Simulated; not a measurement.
# AsF+ (quartet): PBE, BLYP, r2SCAN, B97M-V, PBE0, B3LYP, wB97M-V, B2PLYP over vertical gaps between states, def2-QZVPP

Aim: run AsF+ (quartet) with these functionals over vertical gaps between states, and hold them against the top wave-function level at the same points.

Method: def2-QZVPP, all electrons in the functionals, frozen cores in the correlation of double hybrids and RPA; program: unnamed code, Gaussian basis.

Plan: PBE, BLYP, r2SCAN, B97M-V, PBE0, B3LYP, wB97M-V, B2PLYP, at charge 1, quartet; charge 1, doublet; charge 1, sextet.

6 further runs of the same task are left out: 6 set aside as unsound or not needed.

**1. The system**

The geometry is a PBE0/def2-TZVP stationary point (not a proven minimum). No spin-orbit coupling is included. The filled d shell of As may be among the frozen orbitals whatever the setting's name suggests; the logs give the count.

2 atoms, charge 1, spin multiplicity 4.

Atoms are counted from 1 here; the program's logs count them from 0.

Bond lengths: F1–As2 1.784 Å.

Coordinates:

```xyz
2

F     0.00000    0.00000    0.00000
As    0.00000    0.00000    1.78420
```

No dispersion term is added; B97M-V, wB97M-V hold VV10 nonlocal correlation. B3LYP takes the VWN-RPA correlation.

The geometry shown and the zero of energy belong to the point charge 1, quartet. The yardstick, RCCSD(T), and other wave-function levels (R restricted, U unrestricted, valence and pair active spaces) come from earlier runs.

**2. PBE, charge 1, quartet**

The input, in.yaml:

```yaml
crystal:
  periodic: [false, false, false]
  atoms:
    - {symbol: F, position_ang: [0.000000, 0.000000, 0.000000]}
    - {symbol: As, position_ang: [0.000000, 0.000000, 1.784200]}
basis:
  gaussian: {orbitals: "def2-QZVPP.json"}
total_charge: 1
magnetization: {spin_polarized: true, initial_magnetization: 3}
hamiltonian: {xc: {name: PBE}}
output: {orbitals: {seedname: orbitals}}
```

Launch:

```sh
$ dft run in.yaml --threads 1 --pin off --events-out ev --progress --plain --max-ram 2393MiB
```

Standard output:

```text
Functional definition: PBE
  name "PBE"
  cite "Perdew, Burke & Ernzerhof, Phys. Rev. Lett. 77, 3865 (1996) doi:10.1103/PhysRevLett.77.3865"
  parent pbe
  parameter kappa = 0.804
  parameter beta = 0.06672455060314922
  exchange = pbe_x(kappa = kappa, mu = beta*pi^2/3)
  correlation = pbe_c(beta = beta)
674 factors; their error is unknown
mean field evaluation 1: about -63515.8976 eV, gradient 7.8e1 eV
mean field evaluation 2: about -63227.6503 eV, gradient 2.0e2 eV
mean field evaluation 4: about -63529.2208 eV, gradient 3.4e1 eV
mean field evaluation 8: about -63533.8781 eV, gradient 1.3e1 eV
mean field evaluation 16: about -63534.5208 eV, gradient 2.7e-5 eV
mean field evaluation 32: about -63533.6852 eV, gradient 2.6e0 eV
mean field -63534.52079266 eV, -2334.8505738852 hartree, gradient 2.3e-6 eV, S^2 3.752946; 4 other end points of the search recorded, 0 dependent functions left out
reference -63534.52082802 eV, -2334.8505751847 hartree; 22, 19 occupied and 124, 127 virtual orbitals, 674 factors
Total energy: -63534.52082802 eV, -2334.8505751847 hartree
```

It took 7 s on 1 thread of Arm Neoverse V1, shared host.

From the report: ⟨S²⟩ of the determinant 3.753 (pure quartet: 3.75).

**3. PBE, charge 1, doublet**

in.yaml, as its differences from that of step 2:

```diff
@@ -8,3 +8,3 @@
 total_charge: 1
-magnetization: {spin_polarized: true, initial_magnetization: 3}
+magnetization: {spin_polarized: true, initial_magnetization: 1}
 hamiltonian: {xc: {name: PBE}}
```

Launched as before.

Standard output:

```text
Functional definition: PBE
  name "PBE"
  cite "Perdew, Burke & Ernzerhof, Phys. Rev. Lett. 77, 3865 (1996) doi:10.1103/PhysRevLett.77.3865"
  parent pbe
  parameter kappa = 0.804
  parameter beta = 0.06672455060314922
  exchange = pbe_x(kappa = kappa, mu = beta*pi^2/3)
  correlation = pbe_c(beta = beta)
674 factors; their error is unknown
mean field evaluation 1: about -63519.5582 eV, gradient 8.1e1 eV
mean field evaluation 2: about -63226.7297 eV, gradient 1.8e2 eV
mean field evaluation 4: about -63538.0881 eV, gradient 2.2e1 eV
mean field evaluation 8: about -63539.0789 eV, gradient 8.9e-1 eV
mean field evaluation 16: about -63539.0774 eV, gradient 4.9e-5 eV
mean field -63539.07744927 eV, -2335.0180279270 hartree, gradient 4.9e-5 eV, S^2 0.752850; 1 other end points of the search recorded, 0 dependent functions left out
reference -63539.07748189 eV, -2335.0180291260 hartree; 21, 20 occupied and 125, 126 virtual orbitals, 674 factors
Total energy: -63539.07748189 eV, -2335.0180291260 hartree
```

Run time: 3.9 s. Hardware: 1 thread of Arm Neoverse V1, shared host.

From the report: ⟨S²⟩ of the determinant 0.753 (pure doublet: 0.75).

From charge 1, quartet: -105.1 kcal/mol.

**4. PBE, charge 1, sextet**

in.yaml, as its differences from that of step 3:

```diff
@@ -8,3 +8,3 @@
 total_charge: 1
-magnetization: {spin_polarized: true, initial_magnetization: 1}
+magnetization: {spin_polarized: true, initial_magnetization: 5}
 hamiltonian: {xc: {name: PBE}}
```

The command is unchanged.

Standard output:

```text
Functional definition: PBE
  name "PBE"
  cite "Perdew, Burke & Ernzerhof, Phys. Rev. Lett. 77, 3865 (1996) doi:10.1103/PhysRevLett.77.3865"
  parent pbe
  parameter kappa = 0.804
  parameter beta = 0.06672455060314922
  exchange = pbe_x(kappa = kappa, mu = beta*pi^2/3)
  correlation = pbe_c(beta = beta)
674 factors; their error is unknown
mean field evaluation 1: about -63522.1245 eV, gradient 3.9e1 eV
mean field evaluation 2: about -63500.5543 eV, gradient 7.8e1 eV
mean field evaluation 4: about -63525.9307 eV, gradient 5.9e0 eV
mean field evaluation 8: about -63525.9781 eV, gradient 1.3e-2 eV
mean field evaluation 16: about -63525.9735 eV, gradient 2.2e-6 eV
mean field -63525.97346864 eV, -2334.5364655211 hartree, gradient 2.2e-6 eV, S^2 8.752539; 2 other end points of the search recorded, 0 dependent functions left out
reference -63525.97350600 eV, -2334.5364668941 hartree; 23, 18 occupied and 123, 128 virtual orbitals, 674 factors
Total energy: -63525.97350600 eV, -2334.5364668941 hartree
```

Run time: 3.9 s. Hardware: 1 thread of Arm Neoverse V1, shared host.

From the report: ⟨S²⟩ of the determinant 8.753 (pure sextet: 8.75).

From charge 1, quartet: +197.1 kcal/mol.

**5. BLYP, charge 1, quartet**

in.yaml, as its differences from that of step 4:

```diff
@@ -8,4 +8,3 @@
 total_charge: 1
-magnetization: {spin_polarized: true, initial_magnetization: 5}
-hamiltonian: {xc: {name: PBE}}
-output: {orbitals: {seedname: orbitals}}
+magnetization: {spin_polarized: true, initial_magnetization: 3}
+hamiltonian: {xc: {name: BLYP}}
```

Same command.

Standard output:

```text
Functional definition: BLYP
  name "BLYP"
  cite "Becke, Phys. Rev. A 38, 3098 (1988) doi:10.1103/PhysRevA.38.3098"
  cite "Lee, Yang & Parr, Phys. Rev. B 37, 785 (1988) doi:10.1103/PhysRevB.37.785"
  parameter beta = 0.0042
  parameter a = 0.04918
  parameter b = 0.132
  parameter c = 0.2533
  parameter d = 0.349
  exchange = b88_x(beta = beta)
  correlation = lyp_c(a = a, b = b, c = c, d = d)
674 factors; their error is unknown
mean field evaluation 1: about -63528.1435 eV, gradient 8.0e1 eV
mean field evaluation 2: about -63235.4117 eV, gradient 2.0e2 eV
mean field evaluation 4: about -63542.0798 eV, gradient 3.5e1 eV
mean field evaluation 8: about -63546.8445 eV, gradient 1.3e1 eV
mean field evaluation 16: about -63547.5303 eV, gradient 1.2e-5 eV
mean field evaluation 32: about -63546.6524 eV, gradient 3.4e-5 eV
mean field -63547.53027400 eV, -2335.3286635065 hartree, gradient 4.1e-6 eV, S^2 3.752824; 4 other end points of the search recorded, 0 dependent functions left out
reference -63547.53050886 eV, -2335.3286721373 hartree; 22, 19 occupied and 124, 127 virtual orbitals, 674 factors
Total energy: -63547.53050886 eV, -2335.3286721373 hartree
```

Wall time 9.5 s (1 thread of Arm Neoverse V1, shared host).

From the report: ⟨S²⟩ of the determinant 3.753 (pure quartet: 3.75).

**6. BLYP, charge 1, doublet**

in.yaml, as its differences from that of step 5:

```diff
@@ -8,3 +8,3 @@
 total_charge: 1
-magnetization: {spin_polarized: true, initial_magnetization: 3}
+magnetization: {spin_polarized: true, initial_magnetization: 1}
 hamiltonian: {xc: {name: BLYP}}
```

Launched as before.

Standard output:

```text
Functional definition: BLYP
  name "BLYP"
  cite "Becke, Phys. Rev. A 38, 3098 (1988) doi:10.1103/PhysRevA.38.3098"
  cite "Lee, Yang & Parr, Phys. Rev. B 37, 785 (1988) doi:10.1103/PhysRevB.37.785"
  parameter beta = 0.0042
  parameter a = 0.04918
  parameter b = 0.132
  parameter c = 0.2533
  parameter d = 0.349
  exchange = b88_x(beta = beta)
  correlation = lyp_c(a = a, b = b, c = c, d = d)
674 factors; their error is unknown
mean field evaluation 1: about -63532.0746 eV, gradient 8.3e1 eV
mean field evaluation 2: about -63235.5482 eV, gradient 1.8e2 eV
mean field evaluation 4: about -63551.1881 eV, gradient 2.3e1 eV
mean field evaluation 8: about -63552.3060 eV, gradient 9.3e-1 eV
mean field evaluation 16: about -63552.3048 eV, gradient 5.2e-5 eV
mean field -63552.30477708 eV, -2335.5041232582 hartree, gradient 4.9e-5 eV, S^2 0.751928; 1 other end points of the search recorded, 0 dependent functions left out
reference -63552.30501321 eV, -2335.5041319360 hartree; 21, 20 occupied and 125, 126 virtual orbitals, 674 factors
Total energy: -63552.30501321 eV, -2335.5041319360 hartree
```

Wall time 3.9 s (1 thread of Arm Neoverse V1, shared host).

From the report: ⟨S²⟩ of the determinant 0.752 (pure doublet: 0.75).

From charge 1, quartet: -110.1 kcal/mol.

**7. BLYP, charge 1, sextet**

in.yaml, as its differences from that of step 6:

```diff
@@ -8,3 +8,3 @@
 total_charge: 1
-magnetization: {spin_polarized: true, initial_magnetization: 1}
+magnetization: {spin_polarized: true, initial_magnetization: 5}
 hamiltonian: {xc: {name: BLYP}}
```

Launched as before.

Standard output:

```text
Functional definition: BLYP
  name "BLYP"
  cite "Becke, Phys. Rev. A 38, 3098 (1988) doi:10.1103/PhysRevA.38.3098"
  cite "Lee, Yang & Parr, Phys. Rev. B 37, 785 (1988) doi:10.1103/PhysRevB.37.785"
  parameter beta = 0.0042
  parameter a = 0.04918
  parameter b = 0.132
  parameter c = 0.2533
  parameter d = 0.349
  exchange = b88_x(beta = beta)
  correlation = lyp_c(a = a, b = b, c = c, d = d)
674 factors; their error is unknown
mean field evaluation 1: about -63534.5258 eV, gradient 4.1e1 eV
mean field evaluation 2: about -63512.0982 eV, gradient 8.0e1 eV
mean field evaluation 4: about -63538.5785 eV, gradient 5.9e0 eV
mean field evaluation 8: about -63538.6302 eV, gradient 1.5e-2 eV
mean field evaluation 16: about -63538.6256 eV, gradient 2.0e-6 eV
mean field -63538.62563290 eV, -2335.0014239818 hartree, gradient 1.9e-6 eV, S^2 8.752439; 2 other end points of the search recorded, 0 dependent functions left out
reference -63538.62587257 eV, -2335.0014327897 hartree; 23, 18 occupied and 123, 128 virtual orbitals, 674 factors
Total energy: -63538.62587257 eV, -2335.0014327897 hartree
```

Wall time 3.9 s (1 thread of Arm Neoverse V1, shared host).

From the report: ⟨S²⟩ of the determinant 8.752 (pure sextet: 8.75).

From charge 1, quartet: +205.3 kcal/mol.

**8. r2SCAN, charge 1, quartet**

in.yaml, as its differences from that of step 7:

```diff
@@ -8,3 +8,3 @@
 total_charge: 1
-magnetization: {spin_polarized: true, initial_magnetization: 5}
-hamiltonian: {xc: {name: BLYP}}
+magnetization: {spin_polarized: true, initial_magnetization: 3}
+hamiltonian: {xc: {name: r2SCAN}}
```

Same command.

Standard output (excerpt; [...] marks lines left out):

```text
Functional definition: r2SCAN
  name "r2SCAN"
  cite "Furness, Kaplan, Ning, Perdew & Sun, J. Phys. Chem. Lett. 11, 8208 (2020) doi:10.1021/acs.jpclett.0c02405"
  cite "Furness, Kaplan, Ning, Perdew & Sun, J. Phys. Chem. Lett. 11, 9248 (2020) doi:10.1021/acs.jpclett.0c03077"
  parent r2scan
[...]
674 factors; their error is unknown
[...]
mean field -63544.71669846 eV, -2335.2252665123 hartree, gradient 6.0e-6 eV, S^2 3.757746; 4 other end points of the search recorded, 0 dependent functions left out
reference -63544.71671108 eV, -2335.2252669764 hartree; 22, 19 occupied and 124, 127 virtual orbitals, 674 factors
Total energy: -63544.71671108 eV, -2335.2252669764 hartree
```

It took 15 s on 1 thread of Arm Neoverse V1, shared host; peak memory 0.25 GiB.

From the report: ⟨S²⟩ of the determinant 3.758 (pure quartet: 3.75).

**9. r2SCAN, charge 1, doublet**

in.yaml, as its differences from that of step 8:

```diff
@@ -8,3 +8,3 @@
 total_charge: 1
-magnetization: {spin_polarized: true, initial_magnetization: 3}
+magnetization: {spin_polarized: true, initial_magnetization: 1}
 hamiltonian: {xc: {name: r2SCAN}}
```

Launched as before.

Standard output:

```text
Functional definition: r2SCAN
  name "r2SCAN"
  cite "Furness, Kaplan, Ning, Perdew & Sun, J. Phys. Chem. Lett. 11, 8208 (2020) doi:10.1021/acs.jpclett.0c02405"
  cite "Furness, Kaplan, Ning, Perdew & Sun, J. Phys. Chem. Lett. 11, 9248 (2020) doi:10.1021/acs.jpclett.0c03077"
  parent r2scan
  parameter k0 = 0.174
  parameter k1 = 0.065
  parameter a1 = 4.9479
  exchange = r2scan_x(k0 = k0, k1 = k1, a1 = a1)
  correlation = r2scan_c
674 factors; their error is unknown
mean field evaluation 1: about -63531.5222 eV, gradient 7.6e1 eV
mean field evaluation 2: about -63294.8665 eV, gradient 1.9e2 eV
mean field evaluation 4: about -63548.7119 eV, gradient 1.3e1 eV
mean field evaluation 8: about -63548.9573 eV, gradient 1.2e-1 eV
mean field evaluation 16: about -63548.9537 eV, gradient 1.9e-4 eV
mean field -63548.95366620 eV, -2335.3809722050 hartree, gradient 4.5e-5 eV, S^2 0.755609; 3 other end points of the search recorded, 0 dependent functions left out
reference -63548.95367743 eV, -2335.3809726176 hartree; 21, 20 occupied and 125, 126 virtual orbitals, 674 factors
Total energy: -63548.95367743 eV, -2335.3809726176 hartree
```

Run time: 9 s. Hardware: 1 thread of Arm Neoverse V1, shared host.

From the report: ⟨S²⟩ of the determinant 0.756 (pure doublet: 0.75).

From charge 1, quartet: -97.7 kcal/mol.

**10. r2SCAN, charge 1, sextet**

in.yaml, as its differences from that of step 9:

```diff
@@ -8,3 +8,3 @@
 total_charge: 1
-magnetization: {spin_polarized: true, initial_magnetization: 1}
+magnetization: {spin_polarized: true, initial_magnetization: 5}
 hamiltonian: {xc: {name: r2SCAN}}
```

Same command.

Standard output:

```text
Functional definition: r2SCAN
  name "r2SCAN"
  cite "Furness, Kaplan, Ning, Perdew & Sun, J. Phys. Chem. Lett. 11, 8208 (2020) doi:10.1021/acs.jpclett.0c02405"
  cite "Furness, Kaplan, Ning, Perdew & Sun, J. Phys. Chem. Lett. 11, 9248 (2020) doi:10.1021/acs.jpclett.0c03077"
  parent r2scan
  parameter k0 = 0.174
  parameter k1 = 0.065
  parameter a1 = 4.9479
  exchange = r2scan_x(k0 = k0, k1 = k1, a1 = a1)
  correlation = r2scan_c
674 factors; their error is unknown
mean field evaluation 1: about -63533.7772 eV, gradient 3.5e1 eV
mean field evaluation 2: about -63527.1359 eV, gradient 5.3e1 eV
mean field evaluation 4: about -63536.7715 eV, gradient 3.6e0 eV
mean field evaluation 8: about -63536.7822 eV, gradient 1.9e-1 eV
mean field evaluation 16: about -63536.7823 eV, gradient 2.9e-5 eV
mean field -63536.78226038 eV, -2334.9336812910 hartree, gradient 2.9e-5 eV, S^2 8.755568; 0 other end points of the search recorded, 0 dependent functions left out
reference -63536.78227383 eV, -2334.9336817855 hartree; 23, 18 occupied and 123, 128 virtual orbitals, 674 factors
Total energy: -63536.78227383 eV, -2334.9336817855 hartree
```

Run time: 6.5 s. Hardware: 1 thread of Arm Neoverse V1, shared host.

From the report: ⟨S²⟩ of the determinant 8.756 (pure sextet: 8.75).

From charge 1, quartet: +183.0 kcal/mol.

**11. B97M-V, charge 1, quartet**

in.yaml, as its differences from that of step 10:

```diff
@@ -8,3 +8,3 @@
 total_charge: 1
-magnetization: {spin_polarized: true, initial_magnetization: 5}
-hamiltonian: {xc: {name: r2SCAN}}
+magnetization: {spin_polarized: true, initial_magnetization: 3}
+hamiltonian: {xc: {name: B97M-V}}
```

Same command.

Standard output (excerpt; [...] marks lines left out):

```text
Functional definition: B97M-V
  name "B97M-V"
  cite "Mardirossian & Head-Gordon, J. Chem. Phys. 142, 074111 (2015) doi:10.1063/1.4907719"
  cite "Becke, J. Chem. Phys. 107, 8554 (1997) doi:10.1063/1.475007"
  cite "Vydrov & Van Voorhis, J. Chem. Phys. 133, 244103 (2010) doi:10.1063/1.3521275"
  # Of w^i u^j: cxij and so on, Table III.
[...]
  gx(w, u) = cx00 + cx01*u + cx02*u^2 + (cx10 + cx11*u)*w
  gss(w, u) = css00 + css02*u^2 + css10*w + (css32*w^3 + css42*w^4)*u^2
  gos(w, u) = cos00 + cos01*u + cos03*u^3 + cos10*w + cos32*w^3*u^2
[...]
      + integral(e_c_pw_mod_opposite_spin*gos(b97_w_opposite, b97_u_opposite)) + vv10(b, c)
674 factors; their error is unknown
[...]
mean field -63533.67500555 eV, -2334.8194917824 hartree, gradient 3.1e-6 eV, S^2 3.755590; 4 other end points of the search recorded, 0 dependent functions left out
reference -63533.67505507 eV, -2334.8194936020 hartree; 22, 19 occupied and 124, 127 virtual orbitals, 674 factors
Total energy: -63533.67505507 eV, -2334.8194936020 hartree
```

Run time: 33 s. Hardware: 1 thread of Arm Neoverse V1, shared host; peak memory 0.32 GiB.

From the report: ⟨S²⟩ of the determinant 3.756 (pure quartet: 3.75).

**12. B97M-V, charge 1, doublet**

in.yaml, as its differences from that of step 11:

```diff
@@ -8,3 +8,3 @@
 total_charge: 1
-magnetization: {spin_polarized: true, initial_magnetization: 3}
+magnetization: {spin_polarized: true, initial_magnetization: 1}
 hamiltonian: {xc: {name: B97M-V}}
```

Same command.

Standard output (excerpt; [...] marks lines left out):

```text
Functional definition: B97M-V
  name "B97M-V"
  cite "Mardirossian & Head-Gordon, J. Chem. Phys. 142, 074111 (2015) doi:10.1063/1.4907719"
  cite "Becke, J. Chem. Phys. 107, 8554 (1997) doi:10.1063/1.475007"
  cite "Vydrov & Van Voorhis, J. Chem. Phys. 133, 244103 (2010) doi:10.1063/1.3521275"
  # Of w^i u^j: cxij and so on, Table III.
[...]
  gx(w, u) = cx00 + cx01*u + cx02*u^2 + (cx10 + cx11*u)*w
  gss(w, u) = css00 + css02*u^2 + css10*w + (css32*w^3 + css42*w^4)*u^2
  gos(w, u) = cos00 + cos01*u + cos03*u^3 + cos10*w + cos32*w^3*u^2
[...]
      + integral(e_c_pw_mod_opposite_spin*gos(b97_w_opposite, b97_u_opposite)) + vv10(b, c)
674 factors; their error is unknown
[...]
mean field -63538.10875086 eV, -2334.9824289172 hartree, gradient 2.2e-5 eV, S^2 0.754008; 1 other end points of the search recorded, 0 dependent functions left out
reference -63538.10879629 eV, -2334.9824305866 hartree; 21, 20 occupied and 125, 126 virtual orbitals, 674 factors
Total energy: -63538.10879629 eV, -2334.9824305866 hartree
```

Run time: 12 s. Hardware: 1 thread of Arm Neoverse V1, shared host; peak memory 0.27 GiB.

From the report: ⟨S²⟩ of the determinant 0.754 (pure doublet: 0.75).

From charge 1, quartet: -102.2 kcal/mol.

**13. B97M-V, charge 1, sextet**

in.yaml, as its differences from that of step 12:

```diff
@@ -8,3 +8,3 @@
 total_charge: 1
-magnetization: {spin_polarized: true, initial_magnetization: 1}
+magnetization: {spin_polarized: true, initial_magnetization: 5}
 hamiltonian: {xc: {name: B97M-V}}
```

The command is unchanged.

Standard output (excerpt; [...] marks lines left out):

```text
Functional definition: B97M-V
  name "B97M-V"
  cite "Mardirossian & Head-Gordon, J. Chem. Phys. 142, 074111 (2015) doi:10.1063/1.4907719"
  cite "Becke, J. Chem. Phys. 107, 8554 (1997) doi:10.1063/1.475007"
  cite "Vydrov & Van Voorhis, J. Chem. Phys. 133, 244103 (2010) doi:10.1063/1.3521275"
  # Of w^i u^j: cxij and so on, Table III.
[...]
  gx(w, u) = cx00 + cx01*u + cx02*u^2 + (cx10 + cx11*u)*w
  gss(w, u) = css00 + css02*u^2 + css10*w + (css32*w^3 + css42*w^4)*u^2
  gos(w, u) = cos00 + cos01*u + cos03*u^3 + cos10*w + cos32*w^3*u^2
[...]
      + integral(e_c_pw_mod_opposite_spin*gos(b97_w_opposite, b97_u_opposite)) + vv10(b, c)
674 factors; their error is unknown
[...]
mean field -63525.30199762 eV, -2334.5117894162 hartree, gradient 5.1e-5 eV, S^2 8.754738; 0 other end points of the search recorded, 0 dependent functions left out
reference -63525.30204952 eV, -2334.5117913237 hartree; 23, 18 occupied and 123, 128 virtual orbitals, 674 factors
Total energy: -63525.30204952 eV, -2334.5117913237 hartree
```

Wall time 11 s (1 thread of Arm Neoverse V1, shared host); peak memory 0.27 GiB.

From the report: ⟨S²⟩ of the determinant 8.755 (pure sextet: 8.75).

From charge 1, quartet: +193.1 kcal/mol.

**14. PBE0, charge 1, quartet**

in.yaml, as its differences from that of step 13:

```diff
@@ -8,3 +8,4 @@
 total_charge: 1
-magnetization: {spin_polarized: true, initial_magnetization: 5}
-hamiltonian: {xc: {name: B97M-V}}
+magnetization: {spin_polarized: true, initial_magnetization: 3}
+hamiltonian: {xc: {name: PBE0}}
+output: {orbitals: {seedname: orbitals}}
```

Launched as before.

Standard output:

```text
Functional definition: PBE0
  name "PBE0"
  cite "Adamo & Barone, J. Chem. Phys. 110, 6158 (1999) doi:10.1063/1.478522"
  cite "Perdew, Burke & Ernzerhof, Phys. Rev. Lett. 77, 3865 (1996) doi:10.1103/PhysRevLett.77.3865"
  parent pbe
  parameter a = 0.25
  parameter kappa = 0.804
  parameter beta = 0.06672455060314922
  exchange = (1 - a)*pbe_x(kappa = kappa, mu = beta*pi^2/3) + a*exact_x
  correlation = pbe_c(beta = beta)
743 factors; their error is unknown
mean field evaluation 1: about -63521.5130 eV, gradient 6.7e1 eV
mean field evaluation 2: about -63369.9367 eV, gradient 1.8e2 eV
mean field evaluation 4: about -63535.6951 eV, gradient 9.3e0 eV
mean field evaluation 8: about -63535.9534 eV, gradient 7.1e-2 eV
mean field evaluation 16: about -63536.0961 eV, gradient 4.1e-5 eV
mean field -63536.09612558 eV, -2334.9084663025 hartree, gradient 1.3e-5 eV, S^2 3.759018; 1 other end points of the search recorded, 0 dependent functions left out
reference -63536.09615256 eV, -2334.9084672937 hartree; 22, 19 occupied and 124, 127 virtual orbitals, 743 factors
Total energy: -63536.09615256 eV, -2334.9084672937 hartree
```

Run time: 9.5 s. Hardware: 1 thread of Arm Neoverse V1, shared host; peak memory 0.4 GiB.

From the report: ⟨S²⟩ of the determinant 3.759 (pure quartet: 3.75).

(Part 1 of 2 ends here.)
